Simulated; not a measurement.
Relaxation of a periodic cell of 17 atoms, Mg8CuO8 (host MgO, host structure Fm-3m, interstitial Cu), cell charge +1, to a largest force component of 0.03 eV/Å in at most 60 steps.

Method: DFT PBEsol, scalar-relativistic, plane waves, PAW. Settings: PAW set soft_1, cutoff 420 eV, k mesh 2x2x2, gaussian smearing 0.05 eV, no spin polarisation.

```xyz
17
Lattice="0.0000 4.3520 4.3520 4.3520 0.0000 4.3520 4.3520 4.3520 0.0000" Properties=species:S:1:pos:R:3:forces:R:3
Mg 0.000 0.000 0.000 -0.47 -0.47 0.45
O 2.176 2.176 2.176 -0.02 -0.02 0.03
Mg 2.176 2.176 0.000 0.47 0.47 0.47
O 4.352 4.352 2.176 0.02 0.02 0.02
Mg 2.176 0.000 2.176 -4.55 4.68 4.65
O 4.352 2.176 4.352 1.15 -1.10 -1.11
Mg 4.352 2.176 2.176 -0.47 0.45 -0.47
O 6.528 4.352 4.352 -0.02 0.03 -0.02
Mg 0.000 2.176 2.176 4.81 -4.68 4.82
O 2.176 4.352 4.352 -1.03 1.08 -1.03
Mg 2.176 4.352 2.176 0.45 -0.47 -0.47
O 4.352 6.528 4.352 0.03 -0.02 -0.02
Mg 2.176 2.176 4.352 -5.19 -5.14 -5.18
O 4.352 4.352 6.528 0.87 0.89 0.88
Mg 4.352 4.352 4.352 4.68 4.72 -4.58
O 6.528 6.528 6.528 -1.10 -1.08 1.13
Cu 7.605 7.596 5.427 0.36 0.65 0.42
```

Question: Where does it end, and by what steps?

Answer: The run converged. Limits of this set-up: coarse k mesh, PAW files made for another functional, charged cell in a uniform background, uncorrected. After 4 steps the energy has fallen by 4.314 eV; Mg13 moved furthest, 0.26 Å.

```tsv
step	energy less start (eV)	largest force component (eV/Å)	accepted
0	0.0000	5.189	yes
1	-3.3327	1.993	yes
2	-4.2130	0.395	yes
3	-4.3090	0.103	yes
4	-4.3142	0.016	yes
```

```xyz
17
Lattice="0.0000 4.3520 4.3520 4.3520 0.0000 4.3520 4.3520 4.3520 0.0000" Properties=species:S:1:pos:R:3
Mg 0.014 0.014 -0.015
O 2.168 2.167 2.183
Mg 2.161 2.160 -0.015
O 4.359 4.359 2.183
Mg 2.030 0.145 2.321
O 4.403 2.123 4.300
Mg 4.366 2.160 2.190
O 6.520 4.358 4.344
Mg 0.146 2.029 2.322
O 2.124 4.402 4.300
Mg 2.161 4.366 2.190
O 4.359 6.519 4.344
Mg 2.029 2.028 4.205
O 4.402 4.402 6.578
Mg 4.497 4.497 4.206
O 6.476 6.476 6.579
Cu 7.615 7.614 5.439
```

Run time: 29 s on 1 thread of Intel(R) Xeon(R) Platinum 8259CL CPU @ 2.50GHz (Skylake/Cascade Lake), on a shared host, peak memory 0.55 GiB.
